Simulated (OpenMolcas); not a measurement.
**Pt⁵⁺ among point charges: CASSCF and CASPT2 levels and susceptibility**

How does a field of 5 point charges split the states of Pt⁵⁺, and what χT follows?

Program: OpenMolcas 26.06. Level of theory: state-averaged CASSCF and CASPT2, spin-orbit coupling by RASSI with atomic mean-field integrals. These are calculated values, not measurements, unless marked.

## (1) The atom as given

* Species: Pt⁵⁺ (platinum, Z = 78, 73 electrons)
* Basis: ANO-RCC-VDZP [7s6p4d2f], 59 functions
* Scalar Hamiltonian: DKH2, point nucleus
* Inactive shells: 1s 2s 2p 3s 3p 3d 4s 4p 4d 4f 5s 5p
* Active space: 5 electrons in 5 orbitals (5d)
* Some configurations of this space: 5d⁵
* Orbitals: optimised for each spin and parity, averaged over all roots

The outer shells:

5d5
```
5d [↑ ][↑ ][↑ ][↑ ][↑ ]
```

The ion sits among 5 point charges of -2 e arranged as a trigonal bipyramid (D3h), 1.78 Å from the ion, with the axial distance 1.851 Å.

The work runs as a chain of OpenMolcas steps in one folder; each step below is one input file. Labels, J, g values, rates, χT and fits are worked out afterwards by a script from the matrices that RASSI stores.

## (2) One- and two-electron integrals

a.inp reads:

```
&GATEWAY
Coord
1

Pt 0.0 0.0 0.0
Basis=ANO-RCC-VDZP
Group=NoSym
NoMove
AngMom=0.0 0.0 0.0
AMFI
XField
5 Angstrom 0
1.780000 0.000000 0.000000 -2.000000
-0.890000 1.541525 0.000000 -2.000000
-0.890000 -1.541525 0.000000 -2.000000
0.000000 0.000000 1.851200 -2.000000
0.000000 0.000000 -1.851200 -2.000000
&SEWARD
```

Started as:

```
> OMP_NUM_THREADS=1 MOLCAS_MEM=1689 MOLCAS_PROJECT=a pymolcas a.inp > a.log
```

The program printed:

```text
Basis set label: PT.ANO-RCC...7S6P4D2F.

      Electronic valence basis set:
      ------------------
      Associated Effective Charge  78.000000 au
      Associated Actual Charge     78.000000 au
      Nuclear Model: Point charge

      Shell  nPrim  nBasis  Cartesian Spherical Contaminant
         s      24       7        X
         p      21       6        X
         d      15       4                 X
         f      11       2                 X
                  Relativistic Douglas-Kroll-Hess integrals:
                    - DKH order of Hamiltonian: 2
                    - DKH order of Properties : 0
                  Atomic mean-field integrals
```

## (3) CASSCF: sextets, 1 root

a.inp reads:

```
&RASSCF
FileOrb=start.orb
Symmetry=1
Spin=6
nActEl=5 0 0
Inactive=34
Ras2=5
CIRoot=1 1 1
SDav=1
CIMx=300
Iter=120 100
PrWF=0.3
OrbListing=Nothing
MaxOrb=0
>>> COPY $Project.JobIph JOB001
```

start.orb holds the contracted functions of the basis, ordered by shell, or the orbitals of the step before.

The program printed:

```text
Wave function specifications:
      -----------------------------

      Number of closed shell electrons          68
      Number of electrons in active shells       5
      Max number of holes in RAS1 space          0
      Max nr of electrons in RAS3 space          0
      Number of inactive orbitals               34
      Number of active orbitals                  5
      Number of secondary orbitals              20
      Spin quantum number                      2.5
      State symmetry                             1
Orbital specifications:
      -----------------------

      Symmetry species                           1
                                                 a
      Frozen orbitals                            0
      Inactive orbitals                         34
      Active orbitals                            5
      RAS1 orbitals                              0
      RAS2 orbitals                              5
      RAS3 orbitals                              0
      Secondary orbitals                        20
      Deleted orbitals                           0
      Number of basis functions                 59
      Number of CSFs                             1
      Number of root(s) required                 1
      Iter CI   SX   CI       RASSCF       Energy    max ROT     max BLB   max BLB  Level Ln srch  Step   QN
          iter iter root      energy       change     param      element    value   shift minimum  type update
 Nr of preliminary CI iterations:   1
      Total energies have been shifted. Add               -18000.00 au
        1   1    8    1  -404.31644623    0.00E+00   2.39E-01*  37  50 1  5.53E-01*  0.00   0.00    SX    NO
        2   1    8    1  -404.93547344   -6.19E-01* -3.01E-02   32  45 1  1.55E-01*  0.00   0.00    SX    NO
        3   1    7    1  -404.96007530   -2.46E-02*  1.20E-02   30  59 1  3.81E-02*  0.00   0.00    SX    NO
        4   1    7    1  -404.96159587   -1.52E-03*  5.08E-03   33  46 1  1.62E-02*  0.00   0.00    SX    NO
        5   1    7    1  -404.96187206   -2.76E-04*  1.65E-03   24  53 1  6.87E-03*  0.00   0.69    QN   YES
        6   1    5    1  -404.96194112   -6.91E-05* -4.70E-05   24  53 1  9.67E-05   0.00   1.01    QN   YES
        7   1    4    1  -404.96194113   -1.75E-08*  1.58E-05   37  59 1 -9.63E-06   0.00   1.09    QN   YES
        8   1    3    1  -404.96194113   -4.69E-10   3.32E-06   37  41 1  2.41E-06   0.00   0.96    QN   YES
      Convergence after  8 iterations
        9   1    3    1  -404.96194113   -5.09E-11   3.32E-06   33  46 1 -3.55E-07   0.00   0.96    QN   YES
      Natural orbitals and occupation numbers for root  1
      sym 1:   1.000000   1.000000   1.000000   1.000000   1.000000
::    RASSCF root number  1 Total energy: -18404.96194113
```

## (4) CASSCF: quartets, 24 roots

a.inp reads:

```
&RASSCF
FileOrb=start.orb
Symmetry=1
Spin=4
nActEl=5 0 0
Inactive=34
Ras2=5
CIRoot=24 24 1
SDav=24
CIMx=300
Iter=120 100
PrWF=0.3
OrbListing=Nothing
MaxOrb=0
>>> COPY $Project.JobIph JOB002
```

The program printed (excerpt; [...] marks lines left out):

```text
[...]
      Number of active orbitals                  5
[...]
      Spin quantum number                      1.5
[...]
      Active orbitals                            5
[...]
      Number of CSFs                            24
      Number of root(s) required                24
[...]
      Convergence after  7 iterations
[...]
      Natural orbitals and occupation numbers for root  1
      sym 1:   0.961871   1.038129   0.090529   1.907699   1.001772
      Natural orbitals and occupation numbers for root  2
      sym 1:   0.961871   1.907699   0.090529   1.038129   1.001772
      Natural orbitals and occupation numbers for root  3
      sym 1:   1.000000   1.000000   0.480426   1.000000   1.519574
::    RASSCF root number  1 Total energy: -18404.85884191
::    RASSCF root number  2 Total energy: -18404.85884191
::    RASSCF root number  3 Total energy: -18404.83652039
[...]
::    RASSCF root number 21 Total energy: -18404.72335690
::    RASSCF root number 22 Total energy: -18404.72335690
::    RASSCF root number 23 Total energy: -18404.71541869
::    RASSCF root number 24 Total energy: -18404.71541868
```

## (5) CASSCF: doublets, 75 roots

a.inp reads:

```
&RASSCF
FileOrb=start.orb
Symmetry=1
Spin=2
nActEl=5 0 0
Inactive=34
Ras2=5
CIRoot=75 75 1
SDav=75
CIMx=300
Iter=120 100
PrWF=0.3
OrbListing=Nothing
MaxOrb=0
>>> COPY $Project.JobIph JOB003
```

The program printed (excerpt; [...] marks lines left out):

```text
[...]
      Number of active orbitals                  5
[...]
      Spin quantum number                      0.5
[...]
      Active orbitals                            5
[...]
      Number of CSFs                            75
      Number of root(s) required                75
[...]
      Convergence after  7 iterations
[...]
      Natural orbitals and occupation numbers for root  1
      sym 1:   0.099412   1.727427   0.362374   1.728589   1.082199
      Natural orbitals and occupation numbers for root  2
      sym 1:   0.099410   1.728588   1.082198   1.727427   0.362376
      Natural orbitals and occupation numbers for root  3
      sym 1:   0.087190   1.456407   0.994178   1.456406   1.005819
::    RASSCF root number  1 Total energy: -18404.79941167
::    RASSCF root number  2 Total energy: -18404.79941166
::    RASSCF root number  3 Total energy: -18404.79843702
[...]
::    RASSCF root number 27 Total energy: -18404.73385544
::    RASSCF root number 28 Total energy: -18404.72838087
::    RASSCF root number 29 Total energy: -18404.72485460
::    RASSCF root number 30 Total energy: -18404.72464017
```

## (6) State interaction with spin-orbit coupling

a.inp reads:

```
&RASSI
NrOfJobIphs=3 1 24 75
1
1 2 3 4 5 6 7 8 9 10 11 12 13 14 15 16 17 18 19 20 21 22 23 24
1 2 3 4 5 6 7 8 9 10 11 12 13 14 15 16 17 18 19 20 21 22 23 24 25 26 27
28 29 30 31 32 33 34 35 36 37 38 39 40 41 42 43 44 45 46 47 48 49 50 51
52 53 54 55 56 57 58 59 60 61 62 63 64 65 66 67 68 69 70 71 72 73 74 75
IphNames
JOB001
JOB002
JOB003
EJob
SpinOrbit
DIPRint=1.0
SOCoupling=1000.0
Subsets=2
Property=9
'ANGMOM' 1 'ANGMOM' 2 'ANGMOM' 3 'MLTPL  1' 1 'MLTPL  1' 2 'MLTPL  1' 3
'AMFI' 1 'AMFI' 2 'AMFI' 3
SOProperty=3
'ANGMOM' 1 'ANGMOM' 2 'ANGMOM' 3
```

The program printed:

```text
SPIN-FREE ENERGIES:
  (Shifted by EMIN (a.u.) =     -18404.9619411349)

 SF State       Relative EMIN(au)   Rel lowest level(eV)    D:o, cm**(-1)      L_eff

     1             0.0000000000        0.0000000000              0.0000         0.0
     2             0.1030992264        2.8054728714          22627.6647         3.3
     3             0.1030992264        2.8054728714          22627.6647         3.3
     4             0.1254207486        3.4128724347          27526.6726         3.8
     5             0.1254207530        3.4128725532          27526.6735         3.8
     6             0.1345297388        3.6607406835          29525.8648         4.0
     7             0.1350511774        3.6749297508          29640.3074         4.0
     8             0.1352846050        3.6812816385          29691.5388         4.0
     9             0.1363993640        3.7116157773          29936.2001         4.0
    10             0.1363993640        3.7116157773          29936.2001         4.0
    11             0.1548713758        4.2142648261          33990.3381         2.4
    12             0.1548713778        4.2142648799          33990.3386         2.4
    13             0.1593304707        4.3356029782          34968.9963         1.0
    14             0.1625115952        4.4221657859          35667.1724         2.2
    15             0.1625115952        4.4221657859          35667.1724         2.2
    26             0.1625294691        4.4226521604          35671.0953         5.1
    27             0.1625294753        4.4226523285          35671.0967         5.1
    28             0.1635041170        4.4491736792          35885.0058         5.7
    29             0.1635041170        4.4491736792          35885.0058         5.7
    16             0.1687730404        4.5925483901          37041.4008         2.0
    30             0.1715495256        4.6681004016          37650.7689         5.2
    31             0.1721072250        4.6832761754          37773.1698         5.2
    32             0.1742845345        4.7425237860          38251.0340         4.8
    33             0.1742845351        4.7425238016          38251.0341         4.8
    17             0.1816111684        4.9418916508          39859.0442         2.2
    18             0.1816111696        4.9418916832          39859.0445         2.2
    34             0.1846919789        5.0257247749          40535.2040         4.0
    35             0.1846919789        5.0257247749          40535.2040         4.0
    36             0.1896642213        5.1610263833          41626.4851         5.8
    37             0.1896642213        5.1610263833          41626.4851         5.8
    38             0.1900911467        5.1726436153          41720.1844         5.9
    39             0.1949587214        5.3050970705          42788.4935         6.0
    40             0.1949593434        5.3051139959          42788.6300         6.0
    41             0.2069861949        5.6323812971          45428.2188         3.5
    42             0.2069861985        5.6323813947          45428.2196         3.5
    43             0.2119538931        5.7675592524          46518.5026         3.4
    44             0.2165011540        5.8912965231          47516.5110         2.1
    45             0.2166840423        5.8962731687          47556.6503         4.6
    46             0.2166840423        5.8962731687          47556.6503         4.6
    47             0.2181439694        5.9359998082          47877.0673         3.9
Eigenvalues of complex Hamiltonian:
   -----------------------------------
  (Shifted by EMIN (a.u.) =     -18404.9619411349)

 SO State       Relative EMIN(au)   Rel lowest level(eV)    D:o, cm**(-1)     J-value

     1            -0.0282840216        0.0000000000              0.0000         1.2
     2            -0.0282840216        0.0000000000              0.0000         1.2
     3            -0.0273651286        0.0250043513            201.6737         2.1
     4            -0.0273651286        0.0250043513            201.6737         2.1
     5            -0.0252346065        0.0829788102            669.2692         2.5
     6            -0.0252346065        0.0829788102            669.2692         2.5
     7             0.0496156398        2.1197577732          17096.9995         2.5
     8             0.0496156398        2.1197577732          17096.9995         2.5
     9             0.0592076987        2.3807709936          19202.2131         2.1
    10             0.0592076987        2.3807709936          19202.2131         2.1
    11             0.0747446096        2.8035518774          22612.1708         2.6
    12             0.0747446096        2.8035518774          22612.1708         2.6
    13             0.0868705532        3.1335156127          25273.5079         3.5
    14             0.0868705532        3.1335156127          25273.5079         3.5
    15             0.0873668249        3.1470198539          25382.4269         2.4
    16             0.0873668249        3.1470198539          25382.4269         2.4
    17             0.0893080313        3.1998427696          25808.4725         2.9
    18             0.0893080313        3.1998427696          25808.4725         2.9
    19             0.0895637683        3.2068017291          25864.6002         2.6
    20             0.0895637683        3.2068017291          25864.6002         2.6
    21             0.0953061731        3.3630605220          27124.9124         3.8
    22             0.0953061731        3.3630605220          27124.9124         3.8
    23             0.1010006649        3.5180155380          28374.7089         3.6
    24             0.1010006649        3.5180155380          28374.7089         3.6
    25             0.1018887509        3.5421815910          28569.6213         2.8
    26             0.1018887509        3.5421815910          28569.6213         2.8
    27             0.1019457122        3.5437315863          28582.1228         2.1
    28             0.1019457122        3.5437315863          28582.1228         2.1
    29             0.1086838564        3.7270858308          30060.9745         3.5
    30             0.1086838564        3.7270858308          30060.9745         3.5
    31             0.1088458856        3.7314948682          30096.5358         3.1
    32             0.1088458856        3.7314948682          30096.5358         3.1
    33             0.1125512510        3.8323229986          30909.7695         3.3
    34             0.1125512510        3.8323229986          30909.7695         3.3
    35             0.1145160729        3.8857885258          31340.9981         3.3
    36             0.1145160729        3.8857885258          31340.9981         3.3
    37             0.1146245390        3.8887400395          31364.8036         4.5
    38             0.1146245390        3.8887400395          31364.8036         4.5
    39             0.1154502742        3.9112094397          31546.0316         3.7
    40             0.1154502742        3.9112094397          31546.0316         3.7
    41             0.1165161738        3.9402140443          31779.9695         3.6
Weights of the five most important spin-orbit-free states for each spin-orbit state.

 SO State  Total energy (au)           Spin-free states, spin, and weights
 -------------------------------------------------------------------------------------------------------
    1        -0.028284       1 2.5  0.7915    3 1.5  0.0507    2 1.5  0.0507   18 1.5  0.0320   17 1.5  0.0320
    2        -0.028284       1 2.5  0.7915    3 1.5  0.0507    2 1.5  0.0507   18 1.5  0.0320   17 1.5  0.0320
    3        -0.027365       1 2.5  0.7941   13 1.5  0.0527    3 1.5  0.0356    2 1.5  0.0356   18 1.5  0.0184
    4        -0.027365       1 2.5  0.7941   13 1.5  0.0527    3 1.5  0.0356    2 1.5  0.0356   18 1.5  0.0184
    5        -0.025235       1 2.5  0.8387   13 1.5  0.0787   17 1.5  0.0167   18 1.5  0.0167    2 1.5  0.0149
    6        -0.025235       1 2.5  0.8387   13 1.5  0.0787   17 1.5  0.0167   18 1.5  0.0167    2 1.5  0.0149
    7         0.049616       2 1.5  0.1436    3 1.5  0.1436    1 2.5  0.1105   34 0.5  0.0648   35 0.5  0.0648
    8         0.049616       2 1.5  0.1436    3 1.5  0.1436    1 2.5  0.1105   34 0.5  0.0648   35 0.5  0.0648
    9         0.059208       1 2.5  0.1074    3 1.5  0.0779    2 1.5  0.0779   41 0.5  0.0771   42 0.5  0.0771
   10         0.059208       1 2.5  0.1074    3 1.5  0.0779    2 1.5  0.0779   41 0.5  0.0771   42 0.5  0.0771
   11         0.074745       2 1.5  0.2670    3 1.5  0.2670   44 0.5  0.0490   13 1.5  0.0396   43 0.5  0.0366
   12         0.074745       2 1.5  0.2670    3 1.5  0.2670   44 0.5  0.0490   13 1.5  0.0396   43 0.5  0.0366
```

These steps took 19 s in all on 1 thread, shared host.

States without spin-orbit coupling:

```
  state  degeneracy  E (cm-1)  free-ion L (%)
    6A1           1         0         S (100)
     4E           2     22628          G (64)
     4E           2     27527          G (82)
    4A2           1     29526          G (99)
    4A1           1     29640          G (99)
    4A1           1     29692         G (100)
     4E           2     29936         G (100)
     4E           2     33990          D (81)
    4A2           1     34969         P (100)
     4E           2     35667          D (89)
     2E           2     35671          I (56)
     2E           2     35885          I (70)
    4A1           1     37041         D (100)
    2A1           1     37651          I (64)
    2A2           1     37773          I (64)
     2E           2     38251          I (52)
     4E           2     39859          P (64)
     2E           2     40535          D (41)
     2E           2     41626          I (84)
    2A1           1     41720          I (95)
doublet           2     42789         I (100)
     2E           2     45428          D (59)
    2A2           1     46519          F (81)
    2A1           1     47517          D (96)
```

With spin-orbit coupling:

```json
{"E (cm-1)": "0.0", "Degeneracy": "2", "Label": "E1/2", "2S+1": "6", "g": "0.00 0.00 9.52"}
{"E (cm-1)": "201.7", "Degeneracy": "2", "Label": "E3/2", "2S+1": "6", "g": "0.00 0.00 5.68"}
{"E (cm-1)": "669.3", "Degeneracy": "2", "Label": "E1/2", "2S+1": "6", "g": "1.93 5.77 5.77"}
{"E (cm-1)": "17097", "Degeneracy": "2", "Label": "E3/2", "2S+1": "4", "g": "0.00 0.00 3.57"}
{"E (cm-1)": "19202", "Degeneracy": "2", "Label": "E1/2", "2S+1": "4", "g": "0.03 0.03 6.00"}
{"E (cm-1)": "22612", "Degeneracy": "2", "Label": "E1/2", "2S+1": "4", "g": "0.11 0.11 1.00"}
{"E (cm-1)": "25274", "Degeneracy": "2", "Label": "E1/2", "2S+1": "4", "g": "0.33 0.33 1.45"}
{"E (cm-1)": "25382", "Degeneracy": "2", "Label": "E1/2", "2S+1": "4", "g": "0.18 0.18 9.29"}
{"E (cm-1)": "25808", "Degeneracy": "2", "Label": "E3/2", "2S+1": "4", "g": "0.00 0.00 2.71"}
{"E (cm-1)": "25865", "Degeneracy": "2", "Label": "E1/2", "2S+1": "4", "g": "0.16 0.16 6.82"}
{"E (cm-1)": "27125", "Degeneracy": "2", "Label": "E1/2", "2S+1": "4", "g": "1.90 1.90 2.49"}
{"E (cm-1)": "28375", "Degeneracy": "2", "Label": "E3/2", "2S+1": "4", "g": "0.00 0.00 2.66"}
{"E (cm-1)": "28570", "Degeneracy": "2", "Label": "E1/2", "2S+1": "4", "g": "0.05 0.05 4.09"}
{"E (cm-1)": "28582", "Degeneracy": "2", "Label": "E1/2", "2S+1": "4", "g": "0.00 0.00 12.86"}
{"E (cm-1)": "30061", "Degeneracy": "2", "Label": "E1/2", "2S+1": "4", "g": "0.13 1.40 1.40"}
{"E (cm-1)": "30097", "Degeneracy": "2", "Label": "E3/2", "2S+1": "4", "g": "0.00 0.00 11.04"}
{"E (cm-1)": "30910", "Degeneracy": "2", "Label": "E1/2", "2S+1": "4", "g": "0.17 0.17 8.14"}
{"E (cm-1)": "31341", "Degeneracy": "2", "Label": "E3/2", "2S+1": "4", "g": "0.00 0.00 3.71"}
{"E (cm-1)": "31365", "Degeneracy": "2", "Label": "E1/2", "2S+1": "4", "g": "0.61 0.61 4.89"}
{"E (cm-1)": "31546", "Degeneracy": "2", "Label": "E1/2", "2S+1": "4", "g": "0.04 0.04 1.16"}
{"E (cm-1)": "31780", "Degeneracy": "2", "Label": "E1/2", "2S+1": "4", "g": "0.62 0.62 6.86"}
{"E (cm-1)": "31915", "Degeneracy": "2", "Label": "E3/2", "2S+1": "4", "g": "0.00 0.00 4.32"}
{"E (cm-1)": "32171", "Degeneracy": "2", "Label": "E3/2", "2S+1": "4", "g": "0.00 0.00 9.75"}
{"E (cm-1)": "32865", "Degeneracy": "2", "Label": "E1/2", "2S+1": "4", "g": "0.11 0.11 5.94"}
```

The table of states holds 24 of 66 computed; the rest, higher up, is left out. Labels of spin-orbit levels are those of the rotation subgroup (D3 for D3h). Principal g values are given for doublets only; a zero marks a field direction without first-order Zeeman splitting.

Powder χT (cm³ K/mol): 2.85 at 2 K, 2.87 at 5 K, 2.91 at 10 K, 2.99 at 20 K, 3.22 at 50 K, 3.47 at 100 K, 3.58 at 150 K, 3.65 at 200 K, 3.70 at 250 K, 3.74 at 300 K.

Orbitals of the lowest block (energies include the constant potential of the surroundings):

| shell | space | energy (hartree) | mean occupation | ⟨r²⟩ (bohr²) |
| --- | --- | --- | --- | --- |
| 1s | inactive | -2889.8058 | 2.000 | 0.000375 |
| 2s | inactive | -513.2154 | 2.000 | 0.00612 |
| 2p | inactive | -446.9811 | 6.000 | 0.00512 |
| 3s | inactive | -122.7103 | 2.000 | 0.0398 |
| 3p | inactive | -102.9623 | 6.000 | 0.0407 |
| 3d | inactive | -80.4550 | 10.000 | 0.0340 |
| 4s | inactive | -27.3556 | 2.000 | 0.195 |
| 4p | inactive | -20.7278 | 6.000 | 0.220 |
| 4d | inactive | -12.2981 | 10.000 | 0.253 |
| 4f | inactive | -2.9388 | 14.000 | 0.315 |
| 5s | inactive | -3.9379 | 2.000 | 1.03 |
| 5p | inactive | -2.0388 | 6.000 | 1.31 |
| 5d | RAS2 |  | 5.000 | 2.20 |

(Continued in part 2 of 2.)
